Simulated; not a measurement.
# H6N3NbS: single points with varied inputs

How do the results and run time of H6N3NbS respond when the settings are drawn wide?

Method: the settings change from run to run; program: unnamed code, Gaussian basis.

## (1) The molecule

An earlier PBE0-D4 in a triple-zeta def2 set relaxation fixed the geometry. Nb takes a core potential in def2 sets; no spin-orbit term is included.

SMILES `[NH2][Nb]([NH2])([NH2])=[S]`, 11 atoms, charge 0, spin multiplicity 1.

Atoms are counted from 1 here; the program's logs count them from 0.

Bond lengths: N1–Nb2 1.969 Å, N1–H6 1.010 Å, N1–H7 1.010 Å, Nb2–N3 1.969 Å, Nb2–N4 1.969 Å, Nb2–S5 2.156 Å, N3–H8 1.010 Å, N3–H9 1.010 Å, N4–H10 1.010 Å, N4–H11 1.010 Å. Angles: Nb2–N1–H6 124.2°, Nb2–N1–H7 124.0°, H6–N1–H7 110.1°, N1–Nb2–N3 108.5°, N1–Nb2–N4 108.5°, N1–Nb2–S5 110.4°, N3–Nb2–N4 108.5°, N3–Nb2–S5 110.4°, N4–Nb2–S5 110.4°, Nb2–N3–H8 124.2°, Nb2–N3–H9 124.0°, H8–N3–H9 110.1°, Nb2–N4–H10 124.2°, Nb2–N4–H11 124.0°, H10–N4–H11 110.1°.

## (2) wB97X-V/def2-SVP

Set apart from the defaults: multiplicity 3, atoms shaken by 0.08 Å, a grid of angular degree 23.

Input file in.yaml:

```yaml
crystal:
  periodic: [false, false, false]
  atoms:
    - {symbol: N, position_ang: [-1.667018, 0.841701, -0.483520]}
    - {symbol: Nb, position_ang: [0.227401, 0.283990, -0.018113]}
    - {symbol: N, position_ang: [0.218142, -0.525272, 1.750025]}
    - {symbol: N, position_ang: [0.785781, -0.917194, -1.273484]}
    - {symbol: S, position_ang: [1.588733, 2.177161, 0.058255]}
    - {symbol: H, position_ang: [-1.943920, 1.624871, -0.226571]}
    - {symbol: H, position_ang: [-2.332827, 0.352843, -0.982636]}
    - {symbol: H, position_ang: [1.026768, -0.333148, 2.379588]}
    - {symbol: H, position_ang: [-0.542491, -1.203612, 2.125817]}
    - {symbol: H, position_ang: [1.489166, -0.615496, -2.246856]}
    - {symbol: H, position_ang: [1.011149, -1.887896, -1.346855]}
basis:
  gaussian: {orbitals: def2-SVP, final_grid: {core_spheres: 8, valence_spheres: 7, degree: 23}}
magnetization: {spin_polarized: true, initial_magnetization: 2}
hamiltonian: {xc: {name: wB97X-V}}
output: {forces: true}
```

Run with:

```sh
$ dft run in.yaml --threads 4 --pin off --events-out ev --progress --plain --max-ram 11315MiB
```

Standard output:

```text
Functional definition: wB97X-V
  name "wB97X-V"
  cite "Mardirossian & Head-Gordon, Phys. Chem. Chem. Phys. 16, 9904 (2014) doi:10.1039/C3CP54374A"
  cite "Becke, J. Chem. Phys. 107, 8554 (1997) doi:10.1063/1.475007"
  cite "Vydrov & Van Voorhis, J. Chem. Phys. 133, 244103 (2010) doi:10.1063/1.3521275"
  parameter omega = 0.3/bohr
  parameter cx = 0.167
  parameter cx1 = 0.603
  parameter cx2 = 1.194
  parameter css0 = 0.556
  parameter css1 = -0.257
  parameter cos0 = 1.219
  parameter cos1 = -1.850
  parameter b = 6.0
  parameter c = 0.01
  exchange = spin_sum(e_x_unif_sr(omega)*poly(b97_u_x, 1 - cx, cx1, cx2)) + cx*exact_x_sr(omega) + exact_x_lr(omega)
  correlation = spin_sum(e_c_pw_same_spin*poly(b97_u_same, css0, css1))
      + integral(e_c_pw_opposite_spin*poly(b97_u_opposite, cos0, cos1)) + vv10(b, c)
1224 factors; integrals over basis functions are off by at most 1.1e-3 eV
345 factors; integrals over basis functions are off by at most 7.5e-6 eV
mean field evaluation 1: about -16930.4608 eV, gradient 5.2e1 eV
mean field evaluation 2: about -16928.1213 eV, gradient 5.7e1 eV
mean field evaluation 4: about -16941.4150 eV, gradient 2.3e0 eV
mean field evaluation 8: about -16941.6170 eV, gradient 4.0e-1 eV
mean field evaluation 16: about -16941.6475 eV, gradient 1.6e-1 eV
mean field evaluation 32: about -16941.6996 eV, gradient 9.0e-3 eV
mean field evaluation 64: about -16941.6436 eV, gradient 7.5e-1 eV
mean field -16941.69960502 eV, -622.5959769879 hartree, gradient 4.7e-6 eV, S^2 2.004811; 6 other end points of the search recorded, 0 dependent functions left out
the calculation of the forces begins
reference -16941.69960114 eV, -622.5959768456 hartree; 29, 27 occupied and 92, 94 virtual orbitals, 1224 factors
Total energy: -16941.69960114 eV, -622.5959768456 hartree
Atom 0 at    -1.667018     0.841701    -0.483520 Å, force     6.328232    -8.329881    -1.492892 eV/Å
Atom 1 at     0.227401     0.283990    -0.018113 Å, force    -3.612996     1.559818     1.618942 eV/Å
Atom 2 at     0.218142    -0.525272     1.750025 Å, force    -1.025061    -1.525233     1.895882 eV/Å
Atom 3 at     0.785781    -0.917194    -1.273484 Å, force     4.813627    -0.967781    -7.070069 eV/Å
Atom 4 at     1.588733     2.177161     0.058255 Å, force     1.312285     1.312443    -0.010164 eV/Å
Atom 5 at    -1.943920     1.624871    -0.226571 Å, force    -3.864897     9.899750     3.262949 eV/Å
Atom 6 at    -2.332827     0.352843    -0.982636 Å, force    -1.801103    -1.389832    -1.514555 eV/Å
Atom 7 at     1.026768    -0.333148     2.379588 Å, force    -1.146303    -0.343025    -0.105220 eV/Å
Atom 8 at    -0.542491    -1.203612     2.125817 Å, force     2.119447     1.465947    -0.517785 eV/Å
Atom 9 at     1.489166    -0.615496    -2.246856 Å, force    -3.082925    -0.444032     3.188130 eV/Å
Atom 10 at     1.011149    -1.887896    -1.346855 Å, force    -0.040306    -1.238174     0.744784 eV/Å
Dipole moment:    -0.137133    -0.639136    -0.085109 e Å
```

Run time: 31 s. Hardware: 4 threads of Arm Neoverse V2, shared host.

Largest force 11.117 eV/Å, dipole 3.17 D, ⟨S²⟩ 2.005.

## (3) PBE/def2-mTZVPP

Set apart from the defaults: atoms shaken by 0.03 Å.

Input file in.yaml:

```yaml
crystal:
  periodic: [false, false, false]
  atoms:
    - {symbol: N, position_ang: [-1.595500, 0.897442, -0.413591]}
    - {symbol: Nb, position_ang: [0.247408, 0.362934, 0.056022]}
    - {symbol: N, position_ang: [0.274185, -0.568469, 1.761595]}
    - {symbol: N, position_ang: [0.900590, -0.875783, -1.381808]}
    - {symbol: S, position_ang: [1.510079, 2.120743, 0.045938]}
    - {symbol: H, position_ang: [-2.033785, 1.756103, -0.259900]}
    - {symbol: H, position_ang: [-2.179459, 0.266966, -0.999514]}
    - {symbol: H, position_ang: [0.954414, -0.422744, 2.474710]}
    - {symbol: H, position_ang: [-0.501435, -1.003022, 2.153072]}
    - {symbol: H, position_ang: [1.561683, -0.592308, -2.114252]}
    - {symbol: H, position_ang: [0.937666, -1.883685, -1.250297]}
basis:
  gaussian: {orbitals: def2-mTZVPP}
hamiltonian: {xc: {name: PBE}}
```

Same command.

Standard output:

```text
Functional definition: PBE
  name "PBE"
  cite "Perdew, Burke & Ernzerhof, Phys. Rev. Lett. 77, 3865 (1996) doi:10.1103/PhysRevLett.77.3865"
  parent pbe
  parameter kappa = 0.804
  parameter beta = 0.06672455060314922
  exchange = pbe_x(kappa = kappa, mu = beta*pi^2/3)
  correlation = pbe_c(beta = beta)
1363 factors; their error is unknown
mean field evaluation 1: about -16925.0547 eV, gradient 1.2e2 eV
mean field evaluation 2: about -16758.0281 eV, gradient 2.7e2 eV
mean field evaluation 4: about -16933.3905 eV, gradient 8.6e1 eV
mean field evaluation 8: about -16950.8260 eV, gradient 1.9e0 eV
mean field evaluation 16: about -16950.8118 eV, gradient 2.7e-3 eV
mean field -16950.81175714 eV, -622.9308424021 hartree, gradient 3.3e-5 eV, S^2 0.000000; 0 other end points of the search recorded, 0 dependent functions left out
reference -16950.81184392 eV, -622.9308455912 hartree; 28, 28 occupied and 134, 134 virtual orbitals, 1363 factors
Total energy: -16950.81184392 eV, -622.9308455912 hartree
```

Run time: 1.9 s. Hardware: 4 threads of Arm Neoverse V2, shared host.

## (4) LC-wPBE/def2-TZVP

Input file in.yaml:

```yaml
crystal:
  periodic: [false, false, false]
  atoms:
    - {symbol: N, position_ang: [-1.602713, 0.837902, -0.405434]}
    - {symbol: Nb, position_ang: [0.260614, 0.359318, 0.013728]}
    - {symbol: N, position_ang: [0.294642, -0.558227, 1.755476]}
    - {symbol: N, position_ang: [0.911868, -0.887791, -1.363704]}
    - {symbol: S, position_ang: [1.495190, 2.126248, 0.071263]}
    - {symbol: H, position_ang: [-1.987756, 1.765877, -0.300680]}
    - {symbol: H, position_ang: [-2.219424, 0.268193, -0.967504]}
    - {symbol: H, position_ang: [1.006112, -0.415955, 2.458279]}
    - {symbol: H, position_ang: [-0.499861, -1.035124, 2.158159]}
    - {symbol: H, position_ang: [1.517881, -0.623790, -2.127524]}
    - {symbol: H, position_ang: [0.888748, -1.893651, -1.271359]}
basis:
  gaussian: {orbitals: def2-TZVP}
hamiltonian: {xc: {name: LC-wPBE}}
```

Launched as before.

Standard output:

```text
Functional definition: LC-wPBE
  name "LC-wPBE"
  cite "Vydrov & Scuseria, J. Chem. Phys. 125, 234109 (2006) doi:10.1063/1.2409292"
  cite "Heyd & Scuseria, J. Chem. Phys. 120, 7274 (2004) doi:10.1063/1.1668634"
  cite "Ernzerhof & Perdew, J. Chem. Phys. 109, 3313 (1998) doi:10.1063/1.476928"
  cite "Perdew, Burke & Ernzerhof, Phys. Rev. Lett. 77, 3865 (1996) doi:10.1103/PhysRevLett.77.3865"
  parent pbe
  parameter omega = 0.4/bohr
  exchange = pbe_x_sr(omega) + exact_x_lr(omega)
  correlation = pbe_c
1308 factors; their error is unknown
445 factors; integrals over basis functions are off by at most 2.5e-5 eV
mean field evaluation 1: about -16940.8971 eV, gradient 8.7e1 eV
mean field evaluation 2: about -16929.8035 eV, gradient 1.2e2 eV
mean field evaluation 4: about -16954.5552 eV, gradient 6.8e0 eV
mean field evaluation 8: about -16954.6682 eV, gradient 3.6e-1 eV
mean field evaluation 16: about -16954.6473 eV, gradient 1.1e-3 eV
mean field -16954.64732616 eV, -623.0717969637 hartree, gradient 4.4e-5 eV, S^2 0.000000; 0 other end points of the search recorded, 0 dependent functions left out
reference -16954.64732617 eV, -623.0717969641 hartree; 28, 28 occupied and 178, 178 virtual orbitals, 1308 factors
Total energy: -16954.64732617 eV, -623.0717969641 hartree
```

Run time: 3 s. Hardware: 4 threads of Arm Neoverse V2, shared host.

## (5) wB97X-V/def2-mTZVP

Options: atoms shaken by 0.15 Å, high accuracy.

Input file in.yaml:

```yaml
crystal:
  periodic: [false, false, false]
  atoms:
    - {symbol: N, position_ang: [-1.763361, 1.004853, -0.233544]}
    - {symbol: Nb, position_ang: [0.420078, 0.215815, -0.026329]}
    - {symbol: N, position_ang: [0.297939, -0.216167, 1.612187]}
    - {symbol: N, position_ang: [1.076355, -0.835918, -1.315319]}
    - {symbol: S, position_ang: [1.289572, 1.853336, 0.236069]}
    - {symbol: H, position_ang: [-1.822911, 1.785852, -0.057224]}
    - {symbol: H, position_ang: [-2.427930, 0.216657, -0.960644]}
    - {symbol: H, position_ang: [1.075049, -0.425509, 2.900387]}
    - {symbol: H, position_ang: [-0.403603, -1.136292, 2.207199]}
    - {symbol: H, position_ang: [1.771904, -0.649190, -2.102285]}
    - {symbol: H, position_ang: [0.992453, -1.700576, -1.516637]}
basis:
  gaussian: {orbitals: def2-mTZVP}
hamiltonian: {xc: {name: wB97X-V}}
accuracy: high
output: {forces: true}
```

The command is unchanged.

Standard output:

```text
Functional definition: wB97X-V
  name "wB97X-V"
  cite "Mardirossian & Head-Gordon, Phys. Chem. Chem. Phys. 16, 9904 (2014) doi:10.1039/C3CP54374A"
  cite "Becke, J. Chem. Phys. 107, 8554 (1997) doi:10.1063/1.475007"
  cite "Vydrov & Van Voorhis, J. Chem. Phys. 133, 244103 (2010) doi:10.1063/1.3521275"
  parameter omega = 0.3/bohr
  parameter cx = 0.167
  parameter cx1 = 0.603
  parameter cx2 = 1.194
  parameter css0 = 0.556
  parameter css1 = -0.257
  parameter cos0 = 1.219
  parameter cos1 = -1.850
  parameter b = 6.0
  parameter c = 0.01
  exchange = spin_sum(e_x_unif_sr(omega)*poly(b97_u_x, 1 - cx, cx1, cx2)) + cx*exact_x_sr(omega) + exact_x_lr(omega)
  correlation = spin_sum(e_c_pw_same_spin*poly(b97_u_same, css0, css1))
      + integral(e_c_pw_opposite_spin*poly(b97_u_opposite, cos0, cos1)) + vv10(b, c)
2633 factors; integrals over basis functions are off by at most 3.9e-9 eV
535 factors; integrals over basis functions are off by at most 1.7e-9 eV
mean field evaluation 1: about -16927.1143 eV, gradient 8.8e1 eV
mean field evaluation 2: about -16917.4617 eV, gradient 1.1e2 eV
mean field evaluation 4: about -16942.5303 eV, gradient 6.7e0 eV
mean field evaluation 8: about -16942.7847 eV, gradient 1.1e0 eV
mean field evaluation 16: about -16942.7908 eV, gradient 5.8e-3 eV
mean field evaluation 32: about -16942.7908 eV, gradient 1.5e-7 eV
mean field -16942.79078758 eV, -622.6360772076 hartree, gradient 7.3e-8 eV, S^2 0.000000; 0 other end points of the search recorded, 0 dependent functions left out
the calculation of the forces begins
reference -16942.79078719 eV, -622.6360771933 hartree; 28, 28 occupied and 102, 102 virtual orbitals, 2633 factors
Total energy: -16942.79078719 eV, -622.6360771933 hartree
Atom 0 at    -1.763361     1.004853    -0.233544 Å, force     3.193328   -24.740605    -6.388300 eV/Å
Atom 1 at     0.420078     0.215815    -0.026329 Å, force   -12.622224    -2.237847    -6.134944 eV/Å
Atom 2 at     0.297939    -0.216167     1.612187 Å, force    -0.437677    -9.111353    18.529643 eV/Å
Atom 3 at     1.076355    -0.835918    -1.315319 Å, force     5.578861     2.765322    -6.210320 eV/Å
Atom 4 at     1.289572     1.853336     0.236069 Å, force     7.475084    12.518783     1.182598 eV/Å
Atom 5 at    -1.822911     1.785852    -0.057224 Å, force    -2.999430    18.856085     3.077070 eV/Å
Atom 6 at    -2.427930     0.216657    -0.960644 Å, force     2.313911     4.668416     3.078856 eV/Å
Atom 7 at     1.075049    -0.425509     2.900387 Å, force    -2.128289     1.523413    -4.458303 eV/Å
Atom 8 at    -0.403603    -1.136292     2.207199 Å, force     2.149666     3.409687    -3.244413 eV/Å
Atom 9 at     1.771904    -0.649190    -2.102285 Å, force    -0.885231     0.879557     1.447994 eV/Å
Atom 10 at     0.992453    -1.700576    -1.516637 Å, force    -1.637999    -8.531459    -0.879881 eV/Å
Dipole moment:     0.322437    -0.968067     0.047642 e Å
```

It took 61 s on 4 threads of Arm Neoverse V2, shared host; peak memory 0.98 GiB.

Largest force 25.751 eV/Å, dipole 4.91 D.

(Continued in part 2 of 2.)
